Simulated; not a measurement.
# Sn3PbSe4: from a guess to a relaxed structure

Aim: relax a trial structure of Sn3PbSe4 and see where it ends, then test the end with a random kick.

Computed with an electronic-structure code (DFT PBE, scalar-relativistic, plane waves, PAW, unless a step's input says otherwise).

**1. The starting structure**

Symmetry: Pmmm, No. 47, orthorhombic system. Conventional cell: a = 4.321 Å, b = 6.111 Å, c = 8.643 Å, α = 90.00°, β = 90.00°, γ = 90.00°. Sn (site symmetry mm2) has 6 Se at 3.06 Å as nearest neighbours. Sn (site symmetry mmm) has 6 Se at 3.06 Å as nearest neighbours. Around Pb (site symmetry mmm) lie 6 Se at 3.06 Å. Se (site symmetry mm2) has 4 Sn at 3.06 Å and 2 Pb at 3.06 Å as nearest neighbours. Around Se (site symmetry mmm) lie 6 Sn at 3.06 Å. Around Se (site symmetry mmm) lie 2 Pb at 3.06 Å and 4 Sn at 3.06 Å.

Coordinates:

```cif
data_structure
_symmetry_space_group_name_H-M 'Pmmm'
_symmetry_Int_Tables_number 47
_cell_length_a 4.3213
_cell_length_b 6.1112
_cell_length_c 8.6425
_cell_angle_alpha 90.000
_cell_angle_beta 90.000
_cell_angle_gamma 90.000
_cell_volume 228.23
loop_
_atom_site_label
_atom_site_type_symbol
_atom_site_symmetry_multiplicity
_atom_site_Wyckoff_symbol
_atom_site_fract_x
_atom_site_fract_y
_atom_site_fract_z
_atom_site_occupancy
Sn1 Sn 2 q 0.00000 0.00000 0.75000 1
Sn2 Sn 1 f 0.50000 0.50000 0.00000 1
Pb1 Pb 1 h 0.50000 0.50000 0.50000 1
Se1 Se 2 r 0.00000 0.50000 0.75000 1
Se2 Se 1 b 0.50000 0.00000 0.00000 1
Se3 Se 1 d 0.50000 0.00000 0.50000 1
```

The start is an ordering of an alloy on its end members' structure types: elements ordered on the sites of the SnSe type, Pb/Sn on Sn (Pmmm, No. 47).

**2. The guess as it stands, on a coarse mesh**

input.yaml

```yaml
crystal:
  lattice:
    - [4.32125601, 0.0, 0.0]
    - [0.0, 6.11117885, 0.0]
    - [0.0, 0.0, 8.64251202]
  atoms:
    - { symbol: Sn, position: [0.0, 0.0, 0.75] }
    - { symbol: Sn, position: [0.5, 0.5, 0.0] }
    - { symbol: Sn, position: [0.0, 0.0, 0.25] }
    - { symbol: Pb, position: [0.5, 0.5, 0.5] }
    - { symbol: Se, position: [0.0, 0.5, 0.75] }
    - { symbol: Se, position: [0.5, 0.0, 0.0] }
    - { symbol: Se, position: [0.0, 0.5, 0.25] }
    - { symbol: Se, position: [0.5, 0.0, 0.5] }
basis:
  ecutwfc: 420
kpoints:
  mp_grid: { grid: [4, 4, 2] }
hamiltonian:
  xc: pbe
scf:
  occupations: { method: gaussian, width: 0.1 }
  lower_state_search: "off"
output:
  forces: true
  stress: true
  eigenvalues: true
```

On the command line:

```
$ dft run input.yaml --threads 1 --pin off --max-ram 2560MiB --backend cpu --events-out ev --progress --plain --runs-dir out
```

What it wrote, cut to the lines that bear on the results:

```text
[...]
SCF converged after 7 iterations
Free energy (F): -51859.035450 eV
[...]
E sigma→0 (E₀):  -51859.031591 eV
Entropy (-TS):   -0.007718 eV (-0.965 meV/atom)
Fermi energy:    8.751470 eV
[...]
--- Forces (eV/Å), atoms counted from 1 ---
  atom   1  Sn     0.00000000     0.00000000     0.00957982
  atom   2  Sn     0.00000000     0.00000000     0.00000000
  atom   3  Sn     0.00000000     0.00000000    -0.00957982
  atom   4  Pb     0.00000000     0.00000000     0.00000000
  atom   5  Se     0.00000000     0.00000000     0.28580467
  atom   6  Se    -0.00000000     0.00000000     0.00000000
  atom   7  Se     0.00000000     0.00000000    -0.28580467
  atom   8  Se     0.00000000     0.00000000     0.00000000
[...]
--- Stress (GPa, compression-positive) ---
       -0.556053       0.000000       0.000000
        0.000000      -0.642237       0.000000
        0.000000       0.000000      -0.578721
  P = ⅓ Tr σ = -0.5923 GPa (-5.923 kbar)
--- Band table (eV; the first three rows and the last of 18) ---
[...]
```

Wall time 14 s (1 thread of Arm Neoverse V2, shared host); peak memory 0.58 GiB.

The probe gives pressure -0.6 GPa, largest force 0.29 eV/Å, gap on this mesh 0.07 eV. The relaxation goes to the converged mesh at once.

**3. Relaxation on the finer mesh**

input.yaml: that of step 2 with these lines changed.

```diff
@@ -17,3 +17,3 @@
 kpoints:
-  mp_grid: { grid: [4, 4, 2] }
+  mp_grid: { grid: [8, 6, 4] }
 hamiltonian:
@@ -21,4 +21,3 @@
 scf:
-  occupations: { method: gaussian, width: 0.1 }
-  lower_state_search: "off"
+  occupations: { method: gaussian, width: 0.01 }
 output:
@@ -27 +26,6 @@
   eigenvalues: true
+relax:
+  adjacent_minimum: "off"
+  f_tol: 0.01
+  max_steps: 80
+  cell: { stress_tol: 0.05 }
```

On the command line:

```
$ dft run input.yaml --threads 1 --pin off --max-ram 2560MiB --backend cpu --events-out ev --progress --plain --runs-dir out
```

What it wrote:

```text
Warning: RAYON_NUM_THREADS=1 ignored (pool sized by the plan → 1); use --threads N
Engine: dft, aarch64-unknown-linux-gnu
Pseudopotentials: kind: paw
Pseudopotential: Sn, paw, valence charge 14, recommended cutoff 420 eV (normal), Sn.paw
Pseudopotential: Pb, paw, valence charge 14, recommended cutoff 420 eV (normal), Pb.paw
Pseudopotential: Se, paw, valence charge 16, recommended cutoff 420 eV (normal), Se.paw
Functional definition: PBE
  parameter kappa = 0.804
  parameter beta = 0.06672455060314922
  exchange = pbe_x(kappa = kappa, mu = beta*pi^2/3)
  correlation = pbe_c(beta = beta)
Crystal: 8 atoms, lattice volume = 228.231 Å³
Basis set: ecut = 420 eV, 4479 PW (Γ), exchange–correlation on 60×90×120 points (8 copies of the dense FFT grid, shifted against one another)
Bands: 72, of which v1, the nominal top of the filled ones, is band 60 counted from 1 (59 counted from 0)
Symmetry: 8 space group operations
Space group: Pmmm (ITA 47), of the structure as read, at distance tolerance 6.1e-5 Å
k-points: 60 of 192
Non-local potential: Sn, projectors of the file, l = 0: 2, l = 1: 2, l = 2: 2, l = 3: 2
Non-local potential: Pb, projectors of the file, l = 0: 2, l = 1: 2, l = 2: 2, l = 3: 2
Non-local potential: Se, projectors of the file, l = 0: 2, l = 1: 2, l = 2: 3, l = 3: 1
PAW form: soft (Blöchl's): semilocal exchange-correlation on the pseudo side does not see the compensation charge
PAW one-centre angular grid: Sn, 590 points (default); XC on 64 Gauss nodes
PAW one-centre angular grid: Pb, 590 points (default); XC on 64 Gauss nodes
PAW one-centre angular grid: Se, 590 points (default); XC on 64 Gauss nodes
Initial density: superposition of atomic densities (neutral atoms: chi_scale 0, normalization atom), corrected by the library's trained network
Initial wavefunctions: pseudopotential atomic-orbital guess
Functional: x = pbe(κ = 0.804, μ = 0.2195149727645171), c = pbe(β = 0.06672455060314922)
SCF iter   1: F=—  HF=-51859.060271 eV  |F-HF|=—  |Δ(HF+E_count)|=         —  Δρ=5.54e-4  dr2=5.66e-4  ethr=1.77e-3  ⟨swp⟩=6.2  Hψ=15946  notcnv=0  defer=9
preconditioner: auto → Resta (q_TF=auto, 2.451 Å⁻¹)  ε∞=2.9  [insulator: Δε(μ)=0.076 eV  Ē_g=15.984 eV  σ=0.010 eV  W_gap=1.00  n_scr=56 (ndim 8)  ℏωp=22.0 eV  f_vac=0.021  D(μ)=0.00/eV (n_scr^D=0)  ε∞_Penn≈2.9]
SCF iter   2: F=—  HF=-51859.057555 eV  |F-HF|=—  |Δ(HF+E_count)|=   2.72e-3  Δρ=4.25e-4  dr2=2.78e-4  ethr=4.72e-7  ⟨swp⟩=3.0  Hψ=9698  notcnv=0  defer=365
SCF iter   3: F=—  HF=-51859.057613 eV  |F-HF|=—  |Δ(HF+E_count)|=   5.80e-5  Δρ=2.33e-4  dr2=8.31e-5  ethr=2.32e-7  ⟨swp⟩=2.4  Hψ=7143  notcnv=0  defer=365
SCF iter   4: F=—  HF=-51859.057561 eV  |F-HF|=—  |Δ(HF+E_count)|=   5.16e-5  Δρ=6.47e-5  dr2=8.77e-6  ethr=6.93e-8  ⟨swp⟩=2.0  Hψ=6662  notcnv=0  defer=365
SCF iter   5: F=—  HF=-51859.057558 eV  |F-HF|=—  |Δ(HF+E_count)|=   2.81e-6  Δρ=2.67e-5  dr2=1.61e-6  ethr=7.31e-9  ⟨swp⟩=2.1  Hψ=6729  notcnv=0  defer=365
SCF iter   6: F=—  HF=-51859.057558 eV  |F-HF|=—  |Δ(HF+E_count)|=   6.34e-7  Δρ=1.35e-5  dr2=3.86e-7  ethr=1.34e-9  ⟨swp⟩=2.0  Hψ=7244  notcnv=0  defer=365
SCF iter   7: F=-51859.057557 eV  HF=-51859.057557 eV  |F-HF|=2.64e-8  |Δ(HF+E_count)|=   1.05e-7  Δρ=3.96e-6  dr2=4.82e-8  ethr=8.33e-11  ⟨swp⟩=10.0  Hψ=21248  notcnv=0
SCF 1 converged in 7 iterations: F = -51859.057557 eV  dr2 = 4.82e-8
relax step   1: F+E_penalty+E_count = -51859.05755746 eV  Δ(F+E_penalty+E_count) = +0.000e0 eV  max|allowed force component| = 2.711e-1 eV/Å  Δτ_max = 0.0000 Å  P = -0.212 GPa  Ω = 228.231 Å³  (7 SCF iters, dr2 threshold 1.00e-7 eV, accepted)
Crystal: 8 atoms, lattice volume = 226.635 Å³
Basis set: ecut = 420 eV, 4407 PW (Γ), exchange–correlation on 60×90×120 points (8 copies of the dense FFT grid, shifted against one another)
Initial density: handed on by an earlier stage of this run
Initial wavefunctions: those handed on with the density
iter 1 solved again at ethr=1.11e-5 eV; its pass at ethr=3.10e-3 eV (dr2=1.33e-2 eV) is discarded
SCF iter   1: F=—  HF=-51859.071181 eV  |F-HF|=—  |Δ(HF+E_count)|=         —  Δρ=2.66e-3  dr2=1.28e-2  ethr=1.11e-5  ⟨swp⟩=4.0  Hψ=19548  notcnv=0
preconditioner: auto → Resta (q_TF=auto, 2.454 Å⁻¹)  ε∞=2.9  [insulator: Δε(μ)=0.114 eV  Ē_g=16.012 eV  σ=0.010 eV  W_gap=1.00  n_scr=56 (ndim 8)  ℏωp=22.1 eV  f_vac=0.020  D(μ)=0.00/eV (n_scr^D=0)  ε∞_Penn≈2.9]
SCF iter   2: F=—  HF=-51859.067174 eV  |F-HF|=—  |Δ(HF+E_count)|=   4.01e-3  Δρ=1.17e-3  dr2=2.42e-3  ethr=1.07e-5  ⟨swp⟩=3.0  Hψ=5937  notcnv=0
SCF iter   3: F=—  HF=-51859.066574 eV  |F-HF|=—  |Δ(HF+E_count)|=   6.00e-4  Δρ=1.51e-4  dr2=7.03e-5  ethr=2.02e-6  ⟨swp⟩=2.6  Hψ=8114  notcnv=0
SCF iter   4: F=—  HF=-51859.066512 eV  |F-HF|=—  |Δ(HF+E_count)|=   6.21e-5  Δρ=9.02e-5  dr2=2.72e-5  ethr=5.86e-8  ⟨swp⟩=2.0  Hψ=8208  notcnv=0
SCF iter   5: F=—  HF=-51859.066513 eV  |F-HF|=—  |Δ(HF+E_count)|=   1.32e-6  Δρ=2.08e-5  dr2=2.77e-6  ethr=2.27e-8  ⟨swp⟩=2.0  Hψ=7920  notcnv=0
SCF iter   6: F=-51859.066513 eV  HF=-51859.066513 eV  |F-HF|=1.03e-7  |Δ(HF+E_count)|=   2.03e-7  Δρ=9.37e-6  dr2=2.39e-7  ethr=6.67e-10  ⟨swp⟩=6.6  Hψ=18744  notcnv=0
SCF 2 converged in 6 iterations: F = -51859.066513 eV  dr2 = 2.39e-7
relax step   2: F+E_penalty+E_count = -51859.06651283 eV  Δ(F+E_penalty+E_count) = -8.955e-3 eV  max|allowed force component| = 1.875e-1 eV/Å  Δτ_max = 0.0898 Å  P = +0.087 GPa  Ω = 226.635 Å³  energy of the carried Pulay correction = +1.975e-4 eV  (6 SCF iters, dr2 threshold 8.00e-7 eV, accepted)
Crystal: 8 atoms, lattice volume = 227.109 Å³
iter 1 solved again at ethr=1.73e-6 eV; its pass at ethr=3.10e-3 eV (dr2=2.08e-3 eV) is discarded
SCF iter   1: F=—  HF=-51859.074100 eV  |F-HF|=—  |Δ(HF+E_count)|=         —  Δρ=1.08e-3  dr2=2.01e-3  ethr=1.73e-6  ⟨swp⟩=4.2  Hψ=18114  notcnv=0
preconditioner: auto → Resta (q_TF=auto, 2.453 Å⁻¹)  ε∞=2.9  [insulator: Δε(μ)=0.106 eV  Ē_g=15.999 eV  σ=0.010 eV  W_gap=1.00  n_scr=56 (ndim 8)  ℏωp=22.0 eV  f_vac=0.021  D(μ)=0.00/eV (n_scr^D=0)  ε∞_Penn≈2.9]
SCF iter   2: F=—  HF=-51859.073451 eV  |F-HF|=—  |Δ(HF+E_count)|=   6.49e-4  Δρ=4.68e-4  dr2=3.81e-4  ethr=1.68e-6  ⟨swp⟩=2.0  Hψ=6038  notcnv=0
SCF iter   3: F=—  HF=-51859.073262 eV  |F-HF|=—  |Δ(HF+E_count)|=   1.89e-4  Δρ=5.81e-5  dr2=1.27e-5  ethr=3.17e-7  ⟨swp⟩=2.0  Hψ=8336  notcnv=0
SCF iter   4: F=—  HF=-51859.073267 eV  |F-HF|=—  |Δ(HF+E_count)|=   5.37e-6  Δρ=3.67e-5  dr2=5.43e-6  ethr=1.06e-8  ⟨swp⟩=2.0  Hψ=7920  notcnv=0
SCF iter   5: F=-51859.073267 eV  HF=-51859.073267 eV  |F-HF|=6.42e-8  |Δ(HF+E_count)|=   1.81e-7  Δρ=7.04e-6  dr2=1.49e-7  ethr=6.67e-10  ⟨swp⟩=3.7  Hψ=18026  notcnv=0
SCF 3 converged in 5 iterations: F = -51859.073267 eV  dr2 = 1.49e-7
relax step   3: F+E_penalty+E_count = -51859.07326723 eV  Δ(F+E_penalty+E_count) = -6.754e-3 eV  max|allowed force component| = 1.531e-3 eV/Å  Δτ_max = 0.0363 Å  P = -0.014 GPa  Ω = 227.109 Å³  energy of the carried Pulay correction = +1.387e-4 eV  (5 SCF iters, dr2 threshold 8.00e-7 eV, accepted)
Initial wavefunctions: pseudopotential atomic-orbital guess (no wavefunctions were taken with the density)
iter 1 solved again at ethr=1.64e-7 eV; its pass at ethr=3.10e-3 eV (dr2=1.97e-4 eV) is discarded
SCF iter   1: F=—  HF=-51859.073215 eV  |F-HF|=—  |Δ(HF+E_count)|=         —  Δρ=8.63e-6  dr2=1.63e-7  ethr=1.64e-7  ⟨swp⟩=3.2  Hψ=28705  notcnv=0
preconditioner: auto → Resta (q_TF=auto, 2.453 Å⁻¹)  ε∞=2.9  [insulator: Δε(μ)=0.105 eV  Ē_g=16.000 eV  σ=0.010 eV  W_gap=1.00  n_scr=56 (ndim 8)  ℏωp=22.0 eV  f_vac=0.021  D(μ)=0.00/eV (n_scr^D=0)  ε∞_Penn≈2.9]
SCF iter   2: F=—  HF=-51859.073121 eV  |F-HF|=—  |Δ(HF+E_count)|=   9.41e-5  Δρ=4.54e-6  dr2=3.36e-8  ethr=1.36e-10  ⟨swp⟩=2.4  Hψ=8004  notcnv=0
SCF iter   3: F=—  HF=-51859.073121 eV  |F-HF|=—  |Δ(HF+E_count)|=   1.77e-8  Δρ=2.32e-6  dr2=1.07e-8  ethr=2.80e-11  ⟨swp⟩=2.0  Hψ=4996  notcnv=0
SCF iter   4: F=—  HF=-51859.073121 eV  |F-HF|=—  |Δ(HF+E_count)|=   1.03e-8  Δρ=5.42e-7  dr2=1.21e-9  ethr=8.94e-12  ⟨swp⟩=2.0  Hψ=5510  notcnv=0
SCF iter   5: F=-51859.073121 eV  HF=-51859.073121 eV  |F-HF|=2.91e-11  |Δ(HF+E_count)|=  3.49e-10  Δρ=1.70e-7  dr2=6.21e-11  ethr=1.00e-12  ⟨swp⟩=3.2  Hψ=17267  notcnv=0
SCF 4 converged in 5 iterations: F = -51859.073121 eV  dr2 = 6.21e-11
relax step   4: F+E_penalty+E_count = -51859.07312086 eV  Δ(F+E_penalty+E_count) = +1.464e-4 eV  max|allowed force component| = 1.475e-3 eV/Å  Δτ_max = 0.0000 Å  P = -0.013 GPa  Ω = 227.109 Å³  stress off target by 2.93e-2 GPa  SCF on the basis re-selected at this cell (its energy is not comparable with the rows above)  (5 SCF iters)
basis re-selected at this cell: Δ(F+E_penalty+E_count) = +1.464e-4 eV, ΔP = +0.000 GPa vs the last step (what re-selecting the basis moved, of the pressure what is left beyond the Pulay correction that the steps carried, after the strain that the cell walked since its last selection, with what the two solves' SCF thresholds leave and, on support functions, any second-order correction that the steps lacked; it is no measure of the basis error at this ecutwfc). This SCF's stress stands 2.93e-2 GPa from its target on what of the cell is left free (relax.cell.stress_tol is 5.00e-2 GPa) and its largest allowed force component is 1.47e-3 eV/Å (relax.f_tol is 1.00e-2 eV/Å): within both
SCF converged after 5 iterations
Free energy (F): -51859.073121 eV
Harris-Foulkes:  -51859.073121 eV  (|F-HF|=2.91e-11)
Internal energy: -51859.073121 eV  (E = F + TS)
E sigma→0 (E₀):  -51859.073121 eV
Fermi energy:    8.826397 eV
--- Per-component energies (eV) ---
  E_band       = -1895.162677
  E_kinetic    = 1313.017634
  E_local      = -13686.596489  (includes V_loc(G=0)·N_el)
  E_nonlocal   = -2131.712558
  E_hartree    = 6963.663778
  E_xc         = -1787.411413
  E_vxc        = -814.359974  (∫ρ·V_xc dr)
  E_paw        = -30446.237800  (= ΣΔE_a)
  E_vpaw       = -502.836083  (= ΣTr[D̂ρ^β])
  E_aug_tail   = -0.002354  (compensation charges beyond the density's cutoff)
  E_ewald      = -12083.793919
  E_smearing   = -0.000000  (= −TS)
  E_closure    = -0.000000  (closes the sum)
  Σ components = -51859.073121   (vs F -51859.073121, Δ=0.00e0)
--- Forces (eV/Å), atoms counted from 1 ---
  atom   1  Sn     0.00000000     0.00000000    -0.00094605
  atom   2  Sn    -0.00000000     0.00000000     0.00000000
  atom   3  Sn     0.00000000     0.00000000     0.00094605
  atom   4  Pb    -0.00000000     0.00000000     0.00000000
  atom   5  Se     0.00000000     0.00000000     0.00147492
  atom   6  Se    -0.00000000     0.00000000     0.00000000
  atom   7  Se     0.00000000     0.00000000    -0.00147492
  atom   8  Se    -0.00000000     0.00000000     0.00000000
  max |Σ_I F_I| component: 3.84e-29 eV/Å
--- Stress (GPa, compression-positive) ---
       -0.029329       0.000000       0.000000
        0.000000       0.008772       0.000000
        0.000000       0.000000      -0.019853
  P = ⅓ Tr σ = -0.0135 GPa (-0.135 kbar)
--- Band table (eV; the first three rows and the last of 60) ---
  k-point 0: bands = ["-38.8555", "-38.8544", "-38.8538", "-38.8533", "-38.8528", "-38.8053", "-38.8053", "-38.8027", "-38.8024", "-38.8024", "-38.8021", "-38.8020", "-38.8013", "-38.7998", "-38.7998", "-38.7980", "-38.7979", "-38.7932", "-38.7925", "-38.7922", "-12.9139", "-12.9088", "-12.9069", "-12.9034", "-12.9008", "-12.8984", "-12.8983", "-12.8973", "-12.8970", "-12.8955", "-12.8744", "-12.8694", "-12.8693", "-12.8651", "-12.8610", "-8.3741", "-8.3222", "-8.3215", "-8.3079", "-8.3052", "-4.9437", "-4.0844", "-4.0765", "-3.7584", "0.6311", "1.4659", "2.4130", "3.3659", "3.5172", "4.9556", "4.9661", "5.2653", "5.2697", "6.6323", "6.6409", "6.6449", "6.7628", "6.8193", "7.9410", "8.1158", "9.8186", "9.9215", "10.4388", "10.5960", "11.9683", "12.8056", "12.8873", "12.9796", "12.9819", "13.1105", "13.9457", "13.9502"]
  k-point 1: bands = ["-38.8555", "-38.8544", "-38.8538", "-38.8533", "-38.8528", "-38.8053", "-38.8053", "-38.8027", "-38.8024", "-38.8024", "-38.8021", "-38.8020", "-38.8013", "-38.7998", "-38.7998", "-38.7980", "-38.7979", "-38.7932", "-38.7925", "-38.7922", "-12.9130", "-12.9093", "-12.9056", "-12.9024", "-12.9004", "-12.8987", "-12.8983", "-12.8980", "-12.8974", "-12.8973", "-12.8743", "-12.8694", "-12.8693", "-12.8651", "-12.8610", "-8.3741", "-8.3223", "-8.3215", "-8.3079", "-8.3052", "-4.8725", "-4.3808", "-3.8685", "-3.7473", "0.7085", "1.6750", "2.2036", "3.0453", "3.6176", "4.3776", "5.3851", "5.5852", "5.5853", "6.2541", "6.5172", "6.7210", "6.9515", "7.0440", "7.1263", "8.3825", "9.6985", "10.4839", "10.8549", "11.2479", "12.1701", "12.2325", "12.3350", "12.5795", "12.9067", "13.3846", "13.4135", "13.6360"]
  k-point 2: bands = ["-38.8555", "-38.8544", "-38.8538", "-38.8533", "-38.8528", "-38.8053", "-38.8053", "-38.8027", "-38.8024", "-38.8024", "-38.8021", "-38.8021", "-38.8013", "-38.7998", "-38.7998", "-38.7980", "-38.7979", "-38.7932", "-38.7925", "-38.7922", "-12.9118", "-12.9099", "-12.9022", "-12.9013", "-12.9003", "-12.9001", "-12.8999", "-12.8992", "-12.8982", "-12.8974", "-12.8743", "-12.8694", "-12.8693", "-12.8651", "-12.8610", "-8.3740", "-8.3223", "-8.3215", "-8.3079", "-8.3052", "-4.6795", "-4.6623", "-3.8012", "-3.7326", "0.8232", "1.8136", "2.2437", "2.5411", "3.8832", "3.9434", "5.6862", "5.7841", "6.0975", "6.1873", "6.2174", "6.3300", "6.9100", "6.9372", "7.6443", "7.7098", "10.7650", "10.9188", "11.1987", "11.2714", "11.8194", "11.9765", "12.3040", "12.3393", "12.5086", "12.7819", "13.8429", "13.9473"]
  k-point 59: bands = ["-38.8555", "-38.8543", "-38.8538", "-38.8533", "-38.8528", "-38.8053", "-38.8052", "-38.8027", "-38.8024", "-38.8024", "-38.8021", "-38.8020", "-38.8013", "-38.7999", "-38.7999", "-38.7979", "-38.7979", "-38.7932", "-38.7926", "-38.7922", "-12.9097", "-12.9097", "-12.9031", "-12.9025", "-12.9010", "-12.9007", "-12.9000", "-12.8990", "-12.8934", "-12.8929", "-12.8788", "-12.8698", "-12.8651", "-12.8648", "-12.8590", "-8.3701", "-8.3325", "-8.3171", "-8.3069", "-8.2948", "-3.9203", "-3.8968", "-3.8834", "-3.8730", "0.0934", "1.2119", "1.2411", "1.2896", "5.1572", "5.1620", "5.2173", "5.2670", "5.4999", "5.6732", "5.6968", "5.8168", "7.6953", "7.8722", "7.9381", "7.9821", "9.7271", "9.7351", "9.7479", "9.9819", "11.6875", "11.7288", "11.7849", "12.0303", "12.5192", "12.5814", "12.6226", "12.6427"]
--- Relaxed structure (3 steps of the walk, 3 accepted, 1 SCFs on fresh bases) ---
  F+E_penalty+E_count = -51859.07312086 eV   max|allowed force component| = 1.475e-3 eV/Å   (the final SCF, on the basis selected at the relaxed cell)
  cell:  # Å, volume = 227.1089 Å³
    - [4.312910708041523, 0.0, 0.0]
    - [0.0, 6.1019321605086665, 0.0]
    - [0.0, 0.0, 8.62971203342184]
  atoms:
    - { symbol: Sn, position: [-1.7409669382820573e-36, 0.0, 0.7511014258858002] }
    - { symbol: Sn, position: [0.5, 0.5, -2.0071982219549257e-19] }
    - { symbol: Sn, position: [-1.7409669382820573e-36, 0.0, 0.24889857411420008] }
    - { symbol: Pb, position: [0.5, 0.5, 0.5] }
    - { symbol: Se, position: [1.0445801629692346e-36, 0.5, 0.7561971668853329] }
    - { symbol: Se, position: [0.5, 0.0, -2.0071982219549257e-19] }
    - { symbol: Se, position: [-3.481933876564115e-37, 0.5, 0.24380283311466727] }
    - { symbol: Se, position: [0.5, 0.0, 0.5] }
```

Wall time 3.2 min (1 thread of Arm Neoverse V2, shared host); peak memory 0.93 GiB.

The steps of the relaxation:

| step | E - E(step 1) (eV/cell) | largest force component (eV/Å) | pressure (GPa) | volume (Å³) |
| --- | --- | --- | --- | --- |
| 1 | 0.0000 | 0.2711 | -0.21 | 228.23 |
| 2 | -0.0090 | 0.1875 | 0.09 | 226.64 |
| 3 | -0.0157 | 0.0015 | -0.01 | 227.11 |
| 4 | -0.0156 | 0.0015 | -0.01 | 227.11 |

Step 1 is the start. Step 4 repeats the geometry before it on a plane-wave basis chosen anew for that cell, so its energy need not be comparable with the rows above.

|  | before | after | change |
| --- | --- | --- | --- |
| a (Å) | 4.321 | 4.313 | -0.2 % |
| b (Å) | 6.111 | 6.102 | -0.2 % |
| c (Å) | 8.643 | 8.630 | -0.1 % |
| volume (Å³/atom) | 28.53 | 28.39 | -0.5 % |
| shortest distance (Å) | 3.056 | 3.013 | -1.4 % |
| space group (0.01 Å) | Pmmm | Pmmm | same |

The run keeps the 8 symmetry operations of the start, so it could not have lowered the symmetry.

(Continued in part 2 of 4.)
